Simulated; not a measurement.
# TiGe6Mo2: properties of a relaxed candidate, part 2 of 3

Aim: for this structure of TiGe6Mo2, see whether it has a gap, which orbitals make up the states near it and how charge is shared, tighten the relaxation and test it by its phonons.

DFT PBE, scalar-relativistic, plane waves, PAW. The steps go on from the part before.

## (3) Relaxing to 0.001 eV/Å, on the response runs' mesh and smearing

Contents of input.yaml:

```yaml
crystal:
  lattice:
    - [-1.6730876742, 4.1975869675, 5.019841618]
    - [1.6730876742, -4.1975869675, 5.019841618]
    - [1.6730876742, 4.1975869675, -5.019841618]
  atoms:
    - { symbol: Ti, position: [0.0, 0.0, 0.0] }
    - { symbol: Ge, position: [0.6617768191, 0.0, 0.6617768191] }
    - { symbol: Ge, position: [0.9916956639, 0.3302328009, 0.661462863] }
    - { symbol: Ge, position: [0.331230062, 0.6697671991, 0.661462863] }
    - { symbol: Ge, position: [0.3382231809, 0.0, 0.3382231809] }
    - { symbol: Ge, position: [0.668769938, 0.3302328009, 0.338537137] }
    - { symbol: Ge, position: [0.0083043361, 0.6697671991, 0.338537137] }
    - { symbol: Mo, position: [0.3333689633, 0.3333689633, 0.0] }
    - { symbol: Mo, position: [0.6666310367, 0.6666310367, 0.0] }
basis:
  ecutwfc: 420
kpoints:
  mp_grid: { grid: [12, 12, 12] }
hamiltonian:
  xc: pbe
scf:
  occupations: { method: fermi_dirac, width: 0.15 }
output:
  forces: true
  stress: true
  eigenvalues: true
relax:
  adjacent_minimum: "off"
  f_tol: 0.001
  max_steps: 60
  cell: { stress_tol: 0.01 }
```

The run is started by

```console
> dft run input.yaml --threads 4 --pin off --max-ram 8192MiB --backend cpu --events-out ev --progress --plain --runs-dir out
```

The program printed:

```text
Warning: RAYON_NUM_THREADS=4 ignored (pool sized by the plan → 4); use --threads N
basis.fft_grid_basis auto: the FFT boxes are laid along the combinations [[1, 0, 0], [0, 1, 1], [0, 0, 1]] of the cell's own vectors, 6.754, 3.346 and 6.754 Å long. The dense box has 48×24×48 points. Along the cell's own vectors, as sized, it would have 48×48×48, 2.00 times as many. Of the 8 symmetry operations that the crystal satisfies within crystal.symmetry.tolerance (time reversal apart; of a slab, those that keep its plane) the dense box along the cell's own vectors carries 8, and the one as laid loses 4 of those. basis.fft_grid_basis: typed keeps the cell's own vectors: state it where this run's energies or levels are differenced outside the engine with another run's, or held beside a run that keeps those vectors.
band count auto-derived: 76 (N_el = 124.0; filled up to band 62; 75 by the electrons, moments and atoms)
[... 10 set-up lines as earlier in the session ...]
Crystal: 9 atoms, lattice volume = 141.016 Å³
Basis set: ecut = 420 eV, 2771 PW (Γ), FFT grids on a1, a2+a3, a3, exchange–correlation on 96×48×96 points (8 copies of the dense FFT grid, shifted against one another)
Bands: 76, of which v1, the nominal top of the filled ones, is band 62 counted from 1 (61 counted from 0)
[... 2 set-up lines as earlier in the session ...]
k-points: 280 of 1728
[... 10 set-up lines as earlier in the session ...]
SCF iter   1: F=—  HF=-38183.553986 eV  |F-HF|=—  |Δ(HF+E_count)|=         —  Δρ=4.95e-3  dr2=2.81e-2  ethr=1.77e-3  ⟨swp⟩=5.6  Hψ=70576  notcnv=0
preconditioner: auto → Kerker (q_TF=auto, 2.670 Å⁻¹)  [metal: Δε(μ)=0.006 eV  Ē_g=19.143 eV  σ=0.150 eV  W_gap=0.01  n_scr=50 (ndim 8)  ℏωp=31.3 eV  f_vac=0.000  D(μ)=3.29/eV (n_scr^D=24)]
SCF iter   2: F=—  HF=-38183.554993 eV  |F-HF|=—  |Δ(HF+E_count)|=   1.01e-3  Δρ=2.82e-3  dr2=1.06e-2  ethr=2.27e-5  ⟨swp⟩=2.0  Hψ=27915  notcnv=0
SCF iter   3: F=—  HF=-38183.553927 eV  |F-HF|=—  |Δ(HF+E_count)|=   1.07e-3  Δρ=3.80e-4  dr2=4.27e-4  ethr=8.53e-6  ⟨swp⟩=2.0  Hψ=25118  notcnv=0
SCF iter   4: F=—  HF=-38183.553860 eV  |F-HF|=—  |Δ(HF+E_count)|=   6.74e-5  Δρ=1.41e-4  dr2=3.11e-5  ethr=3.44e-7  ⟨swp⟩=2.0  Hψ=35291  notcnv=0
SCF iter   5: F=—  HF=-38183.553772 eV  |F-HF|=—  |Δ(HF+E_count)|=   8.79e-5  Δρ=6.65e-5  dr2=5.43e-6  ethr=2.51e-8  ⟨swp⟩=2.0  Hψ=35313  notcnv=0
SCF iter   6: F=—  HF=-38183.553771 eV  |F-HF|=—  |Δ(HF+E_count)|=   6.91e-7  Δρ=1.47e-5  dr2=3.23e-7  ethr=4.38e-9  ⟨swp⟩=2.0  Hψ=34906  notcnv=0
SCF iter   7: F=-38183.553771 eV  HF=-38183.553771 eV  |F-HF|=7.41e-9  |Δ(HF+E_count)|=   1.72e-8  Δρ=3.29e-6  dr2=1.90e-8  ethr=8.06e-11  ⟨swp⟩=4.9  Hψ=68331  notcnv=0
the search or the solves at the SCF's close seem to have found levels that the self-consistency loop had missed (the run counts 1). By its estimate they hold under 1e-12 electrons; where the run keeps them, the occupations were computed again with them
SCF 1 converged in 7 iterations: F = -38183.553771 eV  dr2 = 1.90e-8
relax step   1: F+E_penalty+E_count = -38183.55377096 eV  Δ(F+E_penalty+E_count) = +0.000e0 eV  max|allowed force component| = 2.127e-2 eV/Å  Δτ_max = 0.0000 Å  P = +0.190 GPa  Ω = 141.016 Å³  (7 SCF iters, dr2 threshold 1.00e-7 eV, accepted)
Crystal: 9 atoms, lattice volume = 141.334 Å³
Basis set: ecut = 420 eV, 2779 PW (Γ), FFT grids on a1, a2+a3, a3, exchange–correlation on 96×48×96 points (8 copies of the dense FFT grid, shifted against one another)
Initial density: handed on by an earlier stage of this run
Initial wavefunctions: those handed on with the density
iter 1 solved again at ethr=1.05e-6 eV; its pass at ethr=3.10e-3 eV (dr2=1.30e-3 eV) is discarded
SCF iter   1: F=—  HF=-38183.553882 eV  |F-HF|=—  |Δ(HF+E_count)|=         —  Δρ=5.85e-4  dr2=1.32e-3  ethr=1.05e-6  ⟨swp⟩=2.0  Hψ=87437  notcnv=0
preconditioner: auto → Kerker (q_TF=auto, 2.669 Å⁻¹)  [metal: Δε(μ)=0.003 eV  Ē_g=19.133 eV  σ=0.150 eV  W_gap=0.00  n_scr=50 (ndim 8)  ℏωp=31.2 eV  f_vac=0.000  D(μ)=3.35/eV (n_scr^D=24)]
SCF iter   2: F=—  HF=-38183.553811 eV  |F-HF|=—  |Δ(HF+E_count)|=   7.11e-5  Δρ=3.49e-4  dr2=5.03e-4  ethr=1.05e-6  ⟨swp⟩=1.0  Hψ=21280  notcnv=0
SCF iter   3: F=—  HF=-38183.553756 eV  |F-HF|=—  |Δ(HF+E_count)|=   5.41e-5  Δρ=4.69e-5  dr2=6.08e-6  ethr=4.06e-7  ⟨swp⟩=1.3  Hψ=21461  notcnv=0
SCF iter   4: F=—  HF=-38183.553687 eV  |F-HF|=—  |Δ(HF+E_count)|=   6.91e-5  Δρ=2.15e-5  dr2=7.51e-7  ethr=4.90e-9  ⟨swp⟩=2.0  Hψ=35329  notcnv=0
iter 5 did not close the SCF: its close was put off for the readings that it lacked (scf_convergence_deferred on its scf_iter line)
SCF iter   5: F=-38183.553687 eV  HF=-38183.553687 eV  |F-HF|=1.07e-7  |Δ(HF+E_count)|=   6.35e-7  Δρ=8.93e-6  dr2=1.69e-7  ethr=6.06e-10  ⟨swp⟩=2.0  Hψ=35183  notcnv=0
SCF iter   6: F=-38183.553687 eV  HF=-38183.553687 eV  |F-HF|=1.46e-11  |Δ(HF+E_count)|=   2.83e-8  Δρ=2.21e-6  dr2=4.30e-9  ethr=1.36e-10  ⟨swp⟩=2.2  Hψ=64636  notcnv=0
SCF 2 converged in 6 iterations: F = -38183.553687 eV  dr2 = 4.30e-9
relax step   2: F+E_penalty+E_count = -38183.55368660 eV  Δ(F+E_penalty+E_count) = +8.436e-5 eV  max|allowed force component| = 1.114e-2 eV/Å  Δτ_max = 0.0022 Å  P = -0.147 GPa  Ω = 141.334 Å³  energy of the carried Pulay correction = -8.038e-5 eV  (6 SCF iters, dr2 threshold 2.78e-7 eV, rejected (line search))
Crystal: 9 atoms, lattice volume = 141.200 Å³
iter 1 solved again at ethr=1.80e-7 eV; its pass at ethr=3.10e-3 eV (dr2=2.23e-4 eV) is discarded
SCF iter   1: F=—  HF=-38183.554191 eV  |F-HF|=—  |Δ(HF+E_count)|=         —  Δρ=2.68e-4  dr2=2.22e-4  ethr=1.80e-7  ⟨swp⟩=2.2  Hψ=84996  notcnv=0
preconditioner: auto → Kerker (q_TF=auto, 2.670 Å⁻¹)  [metal: Δε(μ)=0.004 eV  Ē_g=19.134 eV  σ=0.150 eV  W_gap=0.01  n_scr=50 (ndim 8)  ℏωp=31.2 eV  f_vac=0.000  D(μ)=3.34/eV (n_scr^D=24)]
SCF iter   2: F=—  HF=-38183.554179 eV  |F-HF|=—  |Δ(HF+E_count)|=   1.20e-5  Δρ=1.62e-4  dr2=8.41e-5  ethr=1.79e-7  ⟨swp⟩=1.0  Hψ=21280  notcnv=0
SCF iter   3: F=—  HF=-38183.554106 eV  |F-HF|=—  |Δ(HF+E_count)|=   7.28e-5  Δρ=2.08e-5  dr2=9.58e-7  ethr=6.78e-8  ⟨swp⟩=1.8  Hψ=21887  notcnv=0
SCF iter   4: F=—  HF=-38183.554100 eV  |F-HF|=—  |Δ(HF+E_count)|=   5.64e-6  Δρ=7.14e-6  dr2=9.70e-8  ethr=7.73e-10  ⟨swp⟩=2.0  Hψ=34566  notcnv=0
SCF iter   5: F=—  HF=-38183.554100 eV  |F-HF|=—  |Δ(HF+E_count)|=   2.88e-8  Δρ=3.31e-6  dr2=1.49e-8  ethr=7.83e-11  ⟨swp⟩=2.0  Hψ=35328  notcnv=0
SCF iter   6: F=—  HF=-38183.554100 eV  |F-HF|=—  |Δ(HF+E_count)|=   1.23e-8  Δρ=1.07e-6  dr2=9.52e-10  ethr=1.20e-11  ⟨swp⟩=2.0  Hψ=35347  notcnv=0
SCF iter   7: F=—  HF=-38183.554100 eV  |F-HF|=—  |Δ(HF+E_count)|=  2.91e-10  Δρ=2.53e-7  dr2=1.34e-10  ethr=1.00e-12  ⟨swp⟩=2.7  Hψ=35779  notcnv=0
SCF iter   8: F=-38183.554100 eV  HF=-38183.554100 eV  |F-HF|=7.28e-12  |Δ(HF+E_count)|=  3.64e-11  Δρ=4.57e-8  dr2=3.45e-12  ethr=1.00e-12  ⟨swp⟩=4.1  Hψ=84728  notcnv=0
SCF 3 converged in 8 iterations: F = -38183.554100 eV  dr2 = 3.45e-12
relax step   3: F+E_penalty+E_count = -38183.55410020 eV  Δ(F+E_penalty+E_count) = -3.292e-4 eV  max|allowed force component| = 2.860e-3 eV/Å  Δτ_max = 0.0014 Å  P = -0.005 GPa  Ω = 141.200 Å³  energy of the carried Pulay correction = -4.645e-5 eV  (8 SCF iters, accepted)
Crystal: 9 atoms, lattice volume = 141.190 Å³
iter 1 solved again at ethr=2.05e-9 eV; its pass at ethr=3.10e-3 eV (dr2=2.55e-6 eV) is discarded
SCF iter   1: F=—  HF=-38183.554170 eV  |F-HF|=—  |Δ(HF+E_count)|=         —  Δρ=3.70e-5  dr2=2.57e-6  ethr=2.05e-9  ⟨swp⟩=2.0  Hψ=84843  notcnv=0
preconditioner: auto → Kerker (q_TF=auto, 2.670 Å⁻¹)  [metal: Δε(μ)=0.003 eV  Ē_g=19.136 eV  σ=0.150 eV  W_gap=0.00  n_scr=50 (ndim 8)  ℏωp=31.3 eV  f_vac=0.000  D(μ)=3.34/eV (n_scr^D=24)]
SCF iter   2: F=—  HF=-38183.554105 eV  |F-HF|=—  |Δ(HF+E_count)|=   6.45e-5  Δρ=2.07e-5  dr2=9.01e-7  ethr=2.05e-9  ⟨swp⟩=1.0  Hψ=21280  notcnv=0
SCF iter   3: F=—  HF=-38183.554105 eV  |F-HF|=—  |Δ(HF+E_count)|=   1.03e-7  Δρ=2.71e-6  dr2=1.91e-8  ethr=7.27e-10  ⟨swp⟩=2.0  Hψ=23798  notcnv=0
SCF iter   4: F=—  HF=-38183.554105 eV  |F-HF|=—  |Δ(HF+E_count)|=   3.67e-9  Δρ=9.79e-7  dr2=1.53e-9  ethr=1.54e-11  ⟨swp⟩=2.0  Hψ=35354  notcnv=0
SCF iter   5: F=—  HF=-38183.554105 eV  |F-HF|=—  |Δ(HF+E_count)|=   1.48e-9  Δρ=3.82e-7  dr2=5.78e-10  ethr=1.24e-12  ⟨swp⟩=2.0  Hψ=34818  notcnv=0
SCF iter   6: F=-38183.554105 eV  HF=-38183.554105 eV  |F-HF|=3.64e-11  |Δ(HF+E_count)|=  7.28e-11  Δρ=1.17e-7  dr2=5.06e-11  ethr=1.00e-12  ⟨swp⟩=4.0  Hψ=58265  notcnv=0
SCF 4 converged in 6 iterations: F = -38183.554105 eV  dr2 = 5.06e-11
relax step   4: F+E_penalty+E_count = -38183.55410532 eV  Δ(F+E_penalty+E_count) = -5.127e-6 eV  max|allowed force component| = 7.817e-4 eV/Å  Δτ_max = 0.0004 Å  P = +0.003 GPa  Ω = 141.190 Å³  energy of the carried Pulay correction = -4.399e-5 eV  (6 SCF iters, dr2 threshold 5.11e-10 eV, accepted)
Initial wavefunctions: pseudopotential atomic-orbital guess (no wavefunctions were taken with the density)
iter 1 solved again at ethr=1.68e-8 eV; its pass at ethr=3.10e-3 eV (dr2=2.09e-5 eV) is discarded
SCF iter   1: F=—  HF=-38183.554096 eV  |F-HF|=—  |Δ(HF+E_count)|=         —  Δρ=1.82e-4  dr2=9.65e-7  ethr=1.68e-8  ⟨swp⟩=3.8  Hψ=122655  notcnv=0
SCF iter   2: F=—  HF=-38183.554119 eV  |F-HF|=—  |Δ(HF+E_count)|=   2.25e-5  Δρ=9.25e-5  dr2=2.49e-7  ethr=7.79e-10  ⟨swp⟩=1.3  Hψ=21379  notcnv=0
SCF iter   3: F=—  HF=-38183.554149 eV  |F-HF|=—  |Δ(HF+E_count)|=   3.02e-5  Δρ=4.62e-7  dr2=2.47e-10  ethr=2.01e-10  ⟨swp⟩=1.0  Hψ=21288  notcnv=0
SCF iter   4: F=—  HF=-38183.554149 eV  |F-HF|=—  |Δ(HF+E_count)|=  2.69e-10  Δρ=2.12e-7  dr2=4.92e-11  ethr=1.00e-12  ⟨swp⟩=2.0  Hψ=36195  notcnv=0
SCF iter   5: F=—  HF=-38183.554149 eV  |F-HF|=—  |Δ(HF+E_count)|=  1.46e-11  Δρ=7.33e-8  dr2=8.86e-12  ethr=1.00e-12  ⟨swp⟩=1.0  Hψ=21280  notcnv=0
iter 6 did not close the SCF: its close was put off for the readings that it lacked (scf_convergence_deferred on its scf_iter line)
SCF iter   6: F=-38183.554149 eV  HF=-38183.554149 eV  |F-HF|=1.46e-11  |Δ(HF+E_count)|=  7.28e-12  Δρ=1.74e-8  dr2=5.75e-13  ethr=1.00e-12  ⟨swp⟩=1.0  Hψ=21280  notcnv=0
iter 7 did not close the SCF: its close was put off for the readings that it lacked (scf_convergence_deferred on its scf_iter line)
SCF iter   7: F=-38183.554149 eV  HF=-38183.554149 eV  |F-HF|=0.00e0  |Δ(HF+E_count)|=  7.28e-12  Δρ=4.78e-9  dr2=2.43e-14  ethr=1.00e-12  ⟨swp⟩=1.0  Hψ=21280  notcnv=0
iter 8 did not close the SCF: its close was put off for the readings that it lacked (scf_convergence_deferred on its scf_iter line)
SCF iter   8: F=-38183.554149 eV  HF=-38183.554149 eV  |F-HF|=7.28e-12  |Δ(HF+E_count)|=    0.00e0  Δρ=1.02e-9  dr2=2.40e-15  ethr=1.00e-12  ⟨swp⟩=1.0  Hψ=21280  notcnv=0
iter 9 did not close the SCF: its close was put off for the readings that it lacked (scf_convergence_deferred on its scf_iter line)
SCF iter   9: F=-38183.554149 eV  HF=-38183.554149 eV  |F-HF|=1.46e-11  |Δ(HF+E_count)|=  7.28e-12  Δρ=4.89e-10  dr2=2.79e-16  ethr=1.00e-12  ⟨swp⟩=1.0  Hψ=21280  notcnv=0
SCF iter  10: F=-38183.554149 eV  HF=-38183.554149 eV  |F-HF|=1.46e-11  |Δ(HF+E_count)|=  1.46e-11  Δρ=1.73e-10  dr2=4.48e-17  ethr=1.00e-12  ⟨swp⟩=1.0  Hψ=43691  notcnv=0
SCF 5 converged in 10 iterations: F = -38183.554149 eV  dr2 = 4.48e-17
relax step   5: F+E_penalty+E_count = -38183.55414910 eV  Δ(F+E_penalty+E_count) = -4.378e-5 eV  max|allowed force component| = 7.870e-4 eV/Å  Δτ_max = 0.0000 Å  P = +0.003 GPa  Ω = 141.190 Å³  stress off target by 8.68e-3 GPa  SCF on the basis re-selected at this cell (its energy is not comparable with the rows above)  (10 SCF iters)
basis re-selected at this cell: Δ(F+E_penalty+E_count) = -4.378e-5 eV, ΔP = -0.000 GPa vs the last step (what re-selecting the basis moved, of the pressure what is left beyond the Pulay correction that the steps carried, after the strain that the cell walked since its last selection, with what the two solves' SCF thresholds leave and, on support functions, any second-order correction that the steps lacked; it is no measure of the basis error at this ecutwfc). This SCF's stress stands 8.68e-3 GPa from its target on what of the cell is left free (relax.cell.stress_tol is 1.00e-2 GPa) and its largest allowed force component is 7.87e-4 eV/Å (relax.f_tol is 1.00e-3 eV/Å): within both
SCF converged after 10 iterations
Free energy (F): -38183.554149 eV
Harris-Foulkes:  -38183.554149 eV  (|F-HF|=1.46e-11)
Internal energy: -38183.304017 eV  (E = F + TS)
E sigma→0 (E₀):  -38183.429083 eV
Entropy (-TS):   -0.250132 eV (-27.792 meV/atom)
Fermi energy:    15.336801 eV
--- Per-component energies (eV) ---
  E_band       = -703.276187
  E_kinetic    = 1830.222639
  E_local      = -14276.274499  (includes V_loc(G=0)·N_el)
  E_nonlocal   = 2804.638540
  E_hartree    = 6123.238831
  E_xc         = -923.410268
  E_vxc        = -975.455068  (∫ρ·V_xc dr)
  E_paw        = -19568.221000  (= ΣΔE_a)
  E_vpaw       = -2332.887613  (= ΣTr[D̂ρ^β])
  E_aug_tail   = 0.002152  (compensation charges beyond the density's cutoff)
  E_ewald      = -14173.500413
  E_smearing   = -0.250132  (= −TS)
  E_closure    = -0.000000  (closes the sum)
  Σ components = -38183.554149   (vs F -38183.554149, Δ=0.00e0)
--- Forces (eV/Å), atoms counted from 1 ---
  atom   1  Ti     0.00000000     0.00000000    -0.00000000
  atom   2  Ge     0.00000000    -0.00034507     0.00000000
  atom   3  Ge     0.00000000    -0.00020895    -0.00036768
  atom   4  Ge     0.00000000    -0.00020895     0.00036768
  atom   5  Ge     0.00000000     0.00034507     0.00000000
  atom   6  Ge     0.00000000     0.00020895    -0.00036768
  atom   7  Ge     0.00000000     0.00020895     0.00036768
  atom   8  Mo     0.00000000     0.00000000    -0.00078704
  atom   9  Mo     0.00000000     0.00000000     0.00078704
  max |Σ_I F_I| component: 1.08e-19 eV/Å
--- Stress (GPa, compression-positive) ---
        0.000205       0.000000       0.000000
        0.000000       0.008677       0.000000
        0.000000       0.000000      -0.000275
  P = ⅓ Tr σ = 0.0029 GPa (0.029 kbar)
--- Band table (eV; the first three rows and the last of 280) ---
  k-point 0: bands = ["-45.4047", "-45.3998", "-41.2864", "-19.5685", "-19.5310", "-19.5260", "-19.4935", "-19.4530", "-19.4460", "-17.6228", "-17.5927", "-17.4872", "-9.0732", "-9.0715", "-9.0564", "-9.0519", "-9.0485", "-9.0369", "-9.0369", "-9.0357", "-9.0281", "-9.0264", "-9.0064", "-8.9995", "-8.9993", "-8.9988", "-8.9851", "-8.9815", "-8.9748", "-8.9702", "-8.9568", "-8.9501", "-8.9497", "-8.9302", "-8.9263", "-8.9262", "-8.9243", "-8.9119", "-8.9106", "-8.9056", "-8.8978", "-8.8965", "2.4396", "5.1557", "5.2833", "6.4890", "6.5190", "9.5231", "9.8239", "10.1167", "10.7146", "13.3316", "13.4598", "13.5444", "13.6181", "13.6399", "13.6529", "14.2507", "14.6436", "14.7621", "15.3761", "16.2830", "16.4322", "16.4801", "16.9175", "18.2102", "18.7623", "18.7951", "18.9282", "19.1296", "19.2092", "19.3937", "19.5935", "19.6849", "19.8623", "20.0561"]
  k-point 1: bands = ["-45.4040", "-45.3992", "-41.2859", "-19.5672", "-19.5300", "-19.5249", "-19.4925", "-19.4633", "-19.4561", "-17.6220", "-17.5918", "-17.4942", "-9.0708", "-9.0691", "-9.0547", "-9.0511", "-9.0481", "-9.0372", "-9.0365", "-9.0349", "-9.0284", "-9.0258", "-9.0094", "-9.0022", "-8.9993", "-8.9985", "-8.9828", "-8.9782", "-8.9734", "-8.9659", "-8.9600", "-8.9482", "-8.9464", "-8.9309", "-8.9298", "-8.9270", "-8.9230", "-8.9156", "-8.9116", "-8.9055", "-8.8991", "-8.8972", "2.5517", "5.1841", "5.3194", "6.5868", "6.5900", "9.6693", "9.8286", "9.9635", "10.9538", "13.2862", "13.4341", "13.4500", "13.5113", "13.6065", "13.7126", "14.0898", "14.5814", "14.6845", "15.3146", "16.1807", "16.2385", "16.3463", "16.9437", "17.6407", "18.0302", "18.1136", "18.4407", "18.9215", "19.0019", "19.1899", "19.3185", "19.6927", "19.8408", "20.1960"]
  k-point 2: bands = ["-45.4022", "-45.3975", "-41.2845", "-19.5636", "-19.5272", "-19.5217", "-19.4916", "-19.4897", "-19.4836", "-17.6200", "-17.5896", "-17.5131", "-9.0644", "-9.0627", "-9.0510", "-9.0489", "-9.0466", "-9.0391", "-9.0389", "-9.0307", "-9.0287", "-9.0241", "-9.0136", "-9.0094", "-8.9998", "-8.9952", "-8.9765", "-8.9712", "-8.9702", "-8.9650", "-8.9551", "-8.9432", "-8.9419", "-8.9364", "-8.9356", "-8.9294", "-8.9212", "-8.9197", "-8.9152", "-8.9070", "-8.9021", "-8.8995", "2.8838", "5.2891", "5.4331", "6.7911", "6.8482", "9.3457", "10.0877", "10.3543", "11.2179", "12.8775", "12.9143", "13.1129", "13.5694", "13.6409", "13.8241", "13.9927", "14.3806", "14.4557", "15.1192", "15.6297", "15.6848", "16.4643", "16.9013", "17.0369", "17.0609", "17.0823", "17.7140", "18.0590", "18.1252", "19.2172", "19.4352", "20.1201", "20.1796", "20.6288"]
  k-point 279: bands = ["-45.4046", "-45.3999", "-41.2864", "-19.5686", "-19.5352", "-19.5220", "-19.4936", "-19.4529", "-19.4460", "-17.6228", "-17.5927", "-17.4873", "-9.0833", "-9.0506", "-9.0473", "-9.0450", "-9.0395", "-9.0386", "-9.0350", "-9.0347", "-9.0272", "-9.0248", "-9.0208", "-9.0192", "-9.0175", "-8.9856", "-8.9811", "-8.9757", "-8.9707", "-8.9504", "-8.9466", "-8.9437", "-8.9424", "-8.9412", "-8.9375", "-8.9357", "-8.9260", "-8.9163", "-8.9150", "-8.9150", "-8.9011", "-8.8987", "3.8082", "3.9864", "4.0462", "5.5477", "8.3283", "8.7369", "10.8657", "11.1331", "12.2206", "12.6445", "13.1807", "13.2775", "13.8137", "13.9464", "14.4173", "14.5624", "14.6559", "14.7377", "15.3197", "15.3288", "15.3729", "15.9863", "16.5870", "16.7376", "17.0240", "17.1906", "17.4302", "18.2186", "18.6428", "18.7719", "19.5755", "19.6289", "19.6994", "21.6143"]
--- Relaxed structure (4 steps of the walk, 3 accepted, 1 SCFs on fresh bases) ---
  F+E_penalty+E_count = -38183.55414910 eV   max|allowed force component| = 7.870e-4 eV/Å   (the final SCF, on the basis selected at the relaxed cell)
  cell:  # Å, volume = 141.1900 Å³
    - [-1.6716036717743155, 4.199517499885062, 5.028184349894359]
    - [1.6716036717743155, -4.199517499885062, 5.028184349894359]
    - [1.6716036717743155, 4.199517499885062, -5.028184349894359]
  atoms:
    - { symbol: Ti, position: [-3.834769203191368e-21, -2.3998149189005933e-21, -1.4349542842907746e-21] }
    - { symbol: Ge, position: [0.6616027818463271, -2.3998149189005933e-21, 0.6616027818463271] }
    - { symbol: Ge, position: [0.9919530173899163, 0.33038270483427046, 0.661570312555646] }
    - { symbol: Ge, position: [0.3311876077213755, 0.6696172951657298, 0.661570312555646] }
    - { symbol: Ge, position: [0.3383972181536728, -2.3998149189005933e-21, 0.3383972181536728] }
    - { symbol: Ge, position: [0.6688123922786244, 0.33038270483427035, 0.3384296874443539] }
    - { symbol: Ge, position: [0.00804698261008363, 0.6696172951657298, 0.33842968744435414] }
    - { symbol: Mo, position: [0.3334707407247793, 0.3334707407247793, -1.4349542842907746e-21] }
    - { symbol: Mo, position: [0.6665292592752207, 0.6665292592752207, -1.4349542842907746e-21] }
```

It took 5.5 min on 4 threads of Arm Neoverse V1, shared host; peak memory 2.1 GiB.

Relaxation path:

| step | energy from step 1 (eV/cell) | largest force component (eV/Å) | pressure (GPa) | volume (Å³) |
| --- | --- | --- | --- | --- |
| 1 | 0.0000 | 0.0213 | 0.19 | 141.02 |
| 2 | 0.0001 | 0.0111 | -0.15 | 141.33 |
| 3 | -0.0003 | 0.0029 | -0.01 | 141.20 |
| 4 | -0.0003 | 0.0008 | 0.00 | 141.19 |
| 5 | -0.0004 | 0.0008 | 0.00 | 141.19 |

Step 1 is the start. Step 5 repeats the geometry before it on a plane-wave basis chosen anew for that cell, so its energy need not be comparable with the rows above. Step 2 was tried and not accepted.

Lengths and angles in the start's conventional setting:

|  | before | after | change |
| --- | --- | --- | --- |
| a (Å) | 3.346 | 3.343 | -0.1 % |
| b (Å) | 8.395 | 8.399 | 0.0 % |
| c (Å) | 10.040 | 10.056 | +0.2 % |
| volume (Å³/atom) | 15.67 | 15.69 | +0.1 % |
| shortest distance (Å) | 2.708 | 2.711 | +0.1 % |
| space group (0.01 Å) | Immm | Immm | same |

Forces and stress were held to the start's 8 operations: a distortion of lower symmetry was not tested.

(Continued in part 3 of 3.)
